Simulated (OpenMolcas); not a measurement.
# Fe²⁺ among point charges: CASSCF levels and susceptibility

How does a field of 6 point charges split the states of Fe²⁺, and what χT follows?

Method: state-averaged CASSCF, spin-orbit coupling by RASSI with atomic mean-field integrals. Code: OpenMolcas 26.06.

1 further run of the same task is left out (it didn't finish).

### Step 1. The atom as given

- Species: Fe²⁺ (iron, Z = 26, 24 electrons)
- Basis: ANO-RCC-VDZP [5s4p2d1f], 34 functions
- Scalar Hamiltonian: DKH2, point nucleus
- Inactive shells: 1s 2s 2p 3s 3p
- Active space: 6 electrons in 5 orbitals (3d)
- Some configurations of this space: 3d⁶
- Orbitals: optimised for each spin and parity, averaged over all roots

Outer shells as boxes (Hund's rule):

3d6
```
3d [↑↓][↑ ][↑ ][↑ ][↑ ]
```

The ion sits among 6 point charges of -2.2 e arranged as a tetragonal octahedron (D4h), 1.82 Å from the ion, with the axial distance 1.693 Å. The active orbitals were held to one l.

The work runs as a chain of OpenMolcas steps in one folder; each step below is one input file. Labels, J, g values, rates, χT and fits are worked out afterwards by a script from the matrices that RASSI stores. The input lists half of the charges; inversion (Group=XYZ) makes the rest.

### Step 2. Basis and integrals

File a.inp:

```
&GATEWAY
Coord
1

Fe 0.0 0.0 0.0
Basis=ANO-RCC-VDZP
Group=XYZ
NoMove
AngMom=0.0 0.0 0.0
AMFI
XField
3 Angstrom 0
1.820000 0.000000 0.000000 -2.200000
0.000000 1.820000 0.000000 -2.200000
0.000000 0.000000 1.692600 -2.200000
&SEWARD
```

The run is started by

```
$ OMP_NUM_THREADS=1 MOLCAS_MEM=1689 MOLCAS_PROJECT=a pymolcas a.inp > a.log
```

Log:

```text
Basis set label: FE.ANO-RCC...5S4P2D1F.

      Electronic valence basis set:
      ------------------
      Associated Effective Charge  26.000000 au
      Associated Actual Charge     26.000000 au
      Nuclear Model: Point charge

      Shell  nPrim  nBasis  Cartesian Spherical Contaminant
         s      21       5        X
         p      15       4        X
         d      10       2                 X
         f       6       1                 X
                  Relativistic Douglas-Kroll-Hess integrals:
                    - DKH order of Hamiltonian: 2
                    - DKH order of Properties : 0
                  Atomic mean-field integrals
```

### Step 3. Reference wave functions, quintets of even parity, 5 roots

File a.inp:

```
&RASSCF
FileOrb=start.orb
Symmetry=1
Spin=5
nActEl=6 0 0
Inactive=3 6
Ras2=5 0
CIRoot=5 5 1
SDav=5
CIMx=300
Iter=120 100
PrWF=0.3
OrbListing=Nothing
MaxOrb=0
SupSym
1
10 4 5 6 7 8 11 12 13 14 15
0
>>> COPY $Project.JobIph JOB001
```

start.orb holds the contracted functions of the basis, ordered by shell, or the orbitals of the step before.

Log, cut to the lines that bear on the results:

```text
[...]
      Number of active orbitals                  5
[...]
      Spin quantum number                      2.0
[...]
      Active orbitals                            5   0
[...]
      Number of CSFs                             5
      Number of root(s) required                 5
[...]
      Convergence after 75 iterations
[...]
      Natural orbitals and occupation numbers for root  1
      sym 1:   2.000000   1.000000   1.000000   1.000000   1.000000
      Natural orbitals and occupation numbers for root  2
      sym 1:   1.000000   1.000000   1.000000   2.000000   1.000000
      Natural orbitals and occupation numbers for root  3
      sym 1:   1.000000   2.000000   1.000000   1.000000   1.000000
::    RASSCF root number  1 Total energy:  -1278.45207102
::    RASSCF root number  2 Total energy:  -1278.43903926
::    RASSCF root number  3 Total energy:  -1278.43903926
::    RASSCF root number  4 Total energy:  -1278.39963457
::    RASSCF root number  5 Total energy:  -1278.37480001
```

### Step 4. CASSCF: triplets of even parity, 45 roots

File a.inp:

```
&RASSCF
FileOrb=start.orb
Symmetry=1
Spin=3
nActEl=6 0 0
Inactive=3 6
Ras2=5 0
CIRoot=45 45 1
SDav=45
CIMx=300
Iter=120 100
PrWF=0.3
OrbListing=Nothing
MaxOrb=0
SupSym
1
10 4 5 6 7 8 11 12 13 14 15
0
>>> COPY $Project.JobIph JOB002
```

Log, cut to the lines that bear on the results:

```text
[...]
      Number of active orbitals                  5
[...]
      Spin quantum number                      1.0
[...]
      Active orbitals                            5   0
[...]
      Number of CSFs                            45
      Number of root(s) required                45
[...]
      Convergence after  9 iterations
[...]
      Natural orbitals and occupation numbers for root  1
      sym 1:   1.919630   1.919630   0.055417   1.057037   1.048286
      Natural orbitals and occupation numbers for root  2
      sym 1:   1.932137   1.660211   0.384817   1.306919   0.715916
      Natural orbitals and occupation numbers for root  3
      sym 1:   1.932137   1.306919   0.384817   1.660211   0.715916
::    RASSCF root number  1 Total energy:  -1278.37443418
::    RASSCF root number  2 Total energy:  -1278.37359177
::    RASSCF root number  3 Total energy:  -1278.37359177
[...]
::    RASSCF root number 27 Total energy:  -1278.26631491
::    RASSCF root number 28 Total energy:  -1278.26631491
::    RASSCF root number 29 Total energy:  -1278.26517134
::    RASSCF root number 30 Total energy:  -1278.25658288
```

### Step 5. CASSCF: singlets of even parity, 50 roots

File a.inp:

```
&RASSCF
FileOrb=start.orb
Symmetry=1
Spin=1
nActEl=6 0 0
Inactive=3 6
Ras2=5 0
CIRoot=50 50 1
SDav=50
CIMx=300
Iter=120 100
PrWF=0.3
OrbListing=Nothing
MaxOrb=0
SupSym
1
10 4 5 6 7 8 11 12 13 14 15
0
>>> COPY $Project.JobIph JOB003
```

The run is started by

```
$ OMP_NUM_THREADS=1 MOLCAS_MEM=1689 MOLCAS_PROJECT=a pymolcas a.inp > a.log
```

Log, cut to the lines that bear on the results:

```text
[...]
      Number of active orbitals                  5
[...]
      Spin quantum number                      0.0
[...]
      Active orbitals                            5   0
[...]
      Number of CSFs                            50
      Number of root(s) required                50
[...]
      Convergence after  8 iterations
[...]
      Natural orbitals and occupation numbers for root  1
      sym 1:   1.957115   1.946667   0.061031   1.946667   0.088520
      Natural orbitals and occupation numbers for root  2
      sym 1:   1.969685   1.969685   1.004989   0.052981   1.002660
      Natural orbitals and occupation numbers for root  3
      sym 1:   1.946239   1.965920   0.074270   1.011453   1.002117
::    RASSCF root number  1 Total energy:  -1278.35532004
::    RASSCF root number  2 Total energy:  -1278.32852549
::    RASSCF root number  3 Total energy:  -1278.32662826
[...]
::    RASSCF root number 27 Total energy:  -1278.20854977
::    RASSCF root number 28 Total energy:  -1278.19949199
::    RASSCF root number 29 Total energy:  -1278.19736514
::    RASSCF root number 30 Total energy:  -1278.18924354
```

### Step 6. State interaction with spin-orbit coupling

File a.inp:

```
&RASSI
NrOfJobIphs=3 5 45 50
1 2 3 4 5
1 2 3 4 5 6 7 8 9 10 11 12 13 14 15 16 17 18 19 20 21 22 23 24 25 26 27
28 29 30 31 32 33 34 35 36 37 38 39 40 41 42 43 44 45
1 2 3 4 5 6 7 8 9 10 11 12 13 14 15 16 17 18 19 20 21 22 23 24 25 26 27
28 29 30 31 32 33 34 35 36 37 38 39 40 41 42 43 44 45 46 47 48 49 50
IphNames
JOB001
JOB002
JOB003
EJob
SpinOrbit
DIPRint=1.0
SOCoupling=1000.0
Subsets=2
Property=9
'ANGMOM' 1 'ANGMOM' 2 'ANGMOM' 3 'MLTPL  1' 1 'MLTPL  1' 2 'MLTPL  1' 3
'AMFI' 1 'AMFI' 2 'AMFI' 3
SOProperty=3
'ANGMOM' 1 'ANGMOM' 2 'ANGMOM' 3
```

The run is started by

```
$ OMP_NUM_THREADS=1 MOLCAS_MEM=1689 MOLCAS_PROJECT=a pymolcas a.inp > a.log
```

Log:

```text
SPIN-FREE ENERGIES:
  (Shifted by EMIN (a.u.) =      -1278.4520710242)

 SF State       Relative EMIN(au)   Rel lowest level(eV)    D:o, cm**(-1)      L_eff

     1             0.0000000000        0.0000000000              0.0000         2.0
     2             0.0130317677        0.3546124634           2860.1424         2.0
     3             0.0130317677        0.3546124634           2860.1424         2.0
     4             0.0524364591        1.4268687410          11508.4725         2.0
     5             0.0772710130        2.1026513817          16959.0271         2.0
     6             0.0776368439        2.1126061476          17039.3177         3.9
     7             0.0784792581        2.1355294035          17224.2062         3.9
     8             0.0784792581        2.1355294035          17224.2062         3.9
    51             0.0967509868        2.6327284726          21234.3872         4.8
    10             0.0971916950        2.6447207535          21331.1114         4.2
     9             0.0971916950        2.6447207535          21331.1114         4.2
    11             0.1017684735        2.7692612404          22335.5982         4.6
    12             0.1099522590        2.9919533895          24131.7315         4.3
    14             0.1132467065        3.0815998724          24854.7792         4.5
    13             0.1132467065        3.0815998724          24854.7792         4.5
    15             0.1204837687        3.2785303673          26443.1307         4.3
    52             0.1235455385        3.3618453674          27115.1115         5.2
    53             0.1254427619        3.4134714461          27531.5039         5.3
    54             0.1254427619        3.4134714461          27531.5039         5.3
    16             0.1265775626        3.4443509456          27780.5639         4.0
    17             0.1276595142        3.4737923477          28018.0248         3.9
    18             0.1276595142        3.4737923477          28018.0248         3.9
    20             0.1329464703        3.6176577539          29178.3776         3.5
    19             0.1329464703        3.6176577539          29178.3776         3.5
    21             0.1333163991        3.6277240292          29259.5676         4.5
    22             0.1409141906        3.8344704686          30927.0900         2.9
    55             0.1519202420        4.1339603836          33342.6391         5.8
    23             0.1519282631        4.1341786487          33344.3995         3.0
    24             0.1520994000        4.1388355212          33381.9597         3.4
    25             0.1555843765        4.2336665640          34146.8237         4.2
    56             0.1558647039        4.2412946587          34208.3484         5.7
    57             0.1558647039        4.2412946587          34208.3484         5.7
    26             0.1567215692        4.2646111534          34396.4086         3.1
    27             0.1567215692        4.2646111534          34396.4086         3.1
    58             0.1605329411        4.3683238665          35232.9081         4.6
    28             0.1666089373        4.5336601443          36566.4351         4.1
    30             0.1700106946        4.6262266766          37313.0345         4.1
    29             0.1700106946        4.6262266766          37313.0345         4.1
    59             0.1717118073        4.6725163113          37686.3856         4.6
    31             0.1721223869        4.6836887522          37776.4974         4.1
Eigenvalues of complex Hamiltonian:
   -----------------------------------
  (Shifted by EMIN (a.u.) =      -1278.4520710242)

 SO State       Relative EMIN(au)   Rel lowest level(eV)    D:o, cm**(-1)     J-value

     1            -0.0002337302        0.0000000000              0.0000         1.6
     2            -0.0002330009        0.0000198447              0.1601         1.6
     3            -0.0001903249        0.0011811182              9.5264         2.3
     4            -0.0001903249        0.0011811182              9.5264         2.3
     5            -0.0001756367        0.0015808023             12.7500         2.5
     6             0.0120727556        0.3348765377           2700.9614         2.2
     7             0.0120727556        0.3348765377           2700.9614         2.2
     8             0.0124099058        0.3440508608           2774.9573         2.8
     9             0.0125464741        0.3477670731           2804.9306         2.6
    10             0.0128948912        0.3572479877           2881.3993         2.8
    11             0.0128948912        0.3572479877           2881.3993         2.8
    12             0.0132516302        0.3669553485           2959.6945         2.8
    13             0.0134093026        0.3712458326           2994.2996         2.7
    14             0.0137882379        0.3815571886           3077.4663         2.2
    15             0.0137882379        0.3815571886           3077.4663         2.2
    16             0.0523601637        1.4311527595          11543.0255         2.3
    17             0.0523608603        1.4311717165          11543.1784         2.1
    18             0.0523608603        1.4311717165          11543.1784         2.1
    19             0.0523627550        1.4312232726          11543.5942         1.5
    20             0.0523628233        1.4312251325          11543.6092         1.5
    21             0.0764202732        2.0858616932          16823.6091         4.2
    22             0.0769341985        2.0998463136          16936.4027         4.1
    23             0.0769341985        2.0998463136          16936.4027         4.1
    24             0.0771387101        2.1054113557          16981.2878         2.4
    25             0.0771392213        2.1054252665          16981.4000         2.4
    26             0.0771674370        2.1061930559          16987.5926         2.8
    27             0.0771674370        2.1061930559          16987.5926         2.8
    28             0.0771692039        2.1062411362          16987.9804         2.9
    29             0.0782021088        2.1343479099          17214.6768         3.3
    30             0.0783862882        2.1393596862          17255.0995         3.2
    31             0.0784671781        2.1415608126          17272.8528         3.3
    32             0.0785437099        2.1436433496          17289.6496         3.2
    33             0.0791248495        2.1594569640          17417.1950         3.3
    34             0.0791248495        2.1594569640          17417.1950         3.3
    35             0.0959476472        2.6172286084          21109.3723         3.2
    36             0.0968098451        2.6406902082          21298.6029         2.8
    37             0.0968473005        2.6417094213          21306.8234         2.7
    38             0.0969801129        2.6453234322          21335.9724         2.8
    39             0.0969801129        2.6453234322          21335.9724         2.8
    40             0.0972180462        2.6517979260          21388.1927         2.4
    41             0.0989804836        2.6997562927          21775.0030         3.3
Weights of the five most important spin-orbit-free states for each spin-orbit state.

 SO State  Total energy (au)           Spin-free states, spin, and weights
 -------------------------------------------------------------------------------------------------------
    1        -0.000234       1 2.0  0.9955    4 2.0  0.0013    2 2.0  0.0009    3 2.0  0.0009    7 1.0  0.0005
    2        -0.000233       1 2.0  0.9956    4 2.0  0.0013    3 2.0  0.0009    2 2.0  0.0009    7 1.0  0.0005
    3        -0.000190       1 2.0  0.9928    3 2.0  0.0046    2 2.0  0.0015    8 1.0  0.0004    4 2.0  0.0003
    4        -0.000190       1 2.0  0.9928    2 2.0  0.0046    3 2.0  0.0015    7 1.0  0.0004    4 2.0  0.0003
    5        -0.000176       1 2.0  0.9919    3 2.0  0.0037    2 2.0  0.0037   24 1.0  0.0002    8 1.0  0.0001
    6         0.012073       3 2.0  0.4983    2 2.0  0.4983    1 2.0  0.0025    4 2.0  0.0003   11 1.0  0.0001
    7         0.012073       2 2.0  0.4983    3 2.0  0.4983    1 2.0  0.0025    4 2.0  0.0003   11 1.0  0.0001
    8         0.012410       2 2.0  0.4988    3 2.0  0.4988    4 2.0  0.0009    5 2.0  0.0004   11 1.0  0.0001
    9         0.012546       2 2.0  0.4956    3 2.0  0.4956    1 2.0  0.0074    5 2.0  0.0004    7 1.0  0.0001
   10         0.012895       3 2.0  0.9941    1 2.0  0.0035    5 2.0  0.0006    4 2.0  0.0005   10 1.0  0.0003
   11         0.012895       2 2.0  0.9941    1 2.0  0.0035    5 2.0  0.0006    4 2.0  0.0005    9 1.0  0.0003
   12         0.013252       3 2.0  0.4974    2 2.0  0.4974    1 2.0  0.0017    5 2.0  0.0011    6 1.0  0.0010
```

These steps: 23 s of run time, 1 thread of Arm Neoverse V2, shared host.

States without spin-orbit coupling:

```tsv
state	degeneracy	E (cm-1)	free-ion L (%)
5B2	1	0	D (100)
5E	2	2860	D (100)
5B1	1	11508	D (100)
5A1	1	16959	D (100)
3A2	1	17039	H (52)
3E	2	17224	H (49)
1A1	1	21234	G (51)
3E	2	21331	H (54)
3B2	1	22336	H (77)
3A2	1	24132	H (59)
3E	2	24855	H (68)
3A1	1	26443	H (46)
1A2	1	27115	I (59)
1E	2	27532	I (62)
3B2	1	27781	G (87)
3E	2	28018	G (50)
3E	2	29178	G (44)
3B1	1	29260	H (60)
3A2	1	30927	P (42)
1B2	1	33343	I (93)
3B2	1	33344	F (51)
3B1	1	33382	F (78)
3A2	1	34147	H (51)
1E	2	34208	I (90)
```

With spin-orbit coupling:

| E (cm-1) | Degeneracy | Label | 2S+1 | g |
| --- | --- | --- | --- | --- |
| 0.0 | 1 | A1 | 5 |  |
| 0.2 | 1 | A2 | 5 |  |
| 9.5 | 2 | E | 5 | 0.00 0.00 4.15 |
| 12.8 | 1 | B2 | 5 |  |
| 2701 | 2 | E | 5 | 0.00 0.00 9.93 |
| 2775 | 1 | B1 | 5 |  |
| 2805 | 1 | B2 | 5 |  |
| 2881 | 2 | E | 5 | 0.00 0.00 1.94 |
| 2960 | 1 | A1 | 5 |  |
| 2994 | 1 | A2 | 5 |  |
| 3077 | 2 | E | 5 | 0.00 0.00 5.98 |
| 11543 | 1 | B1 | 5 |  |
| 11543 | 2 | E | 5 | 0.00 0.00 3.85 |
| 11544 | 2 |  | 5 | 0.00 0.00 7.71 |
| 16824 | 1 | A1 | 3 |  |
| 16936 | 2 | E | 3 | 0.00 0.00 2.42 |
| 16981 | 1 | B1 | 5 |  |
| 16981 | 1 | B2 | 5 |  |
| 16988 | 2 | E | 5 | 0.00 0.00 4.00 |
| 16988 | 1 | A1 | 5 |  |
| 17215 | 1 | A2 | 3 |  |
| 17255 | 1 | A1 | 3 |  |
| 17273 | 1 | B1 | 3 |  |
| 17290 | 1 | B2 | 3 |  |

The table of states holds 24 of 76 computed; the rest, higher up, is left out. Principal g values are given for doublets only; a zero marks a field direction without first-order Zeeman splitting.

Powder χT (cm³ K/mol): 2.46 at 2 K, 2.83 at 5 K, 3.08 at 10 K, 3.18 at 20 K, 3.22 at 50 K, 3.23 at 100 K, 3.24 at 150 K, 3.25 at 200 K, 3.26 at 250 K, 3.27 at 300 K.

### Step 7. Results

| quantity | value |
| --- | --- |
| method | CASSCF |
| spin-free ground state | 5B2, 1-fold in its orbital part |
| first state of the same spin within the active space | 5E at 2860 cm⁻¹ |
| lowest level | 1-fold A1 |
| next level | 0.2 cm⁻¹ |
| χT at 300 K | 3.27 cm³ K/mol |
| effective moment at 300 K | 5.11 μB |

**Reading.** The spin-free ground state (5B2) comes to 100 % from free-ion D terms and keeps the highest spin of the shell. χT at 300 K is 3.27, against 3.01 cm³ K/mol for the spin alone, so orbital moment adds to it. An active space of the d shell alone favours high spin; real ions in strong fields can be low spin. The field of point charges can differ much from that of real complexes. With metal d orbitals alone active, the gaps between spin states are rough; where two lie within a few thousand cm-1, their order is open. This is an electrostatic model: the charges have no orbitals.
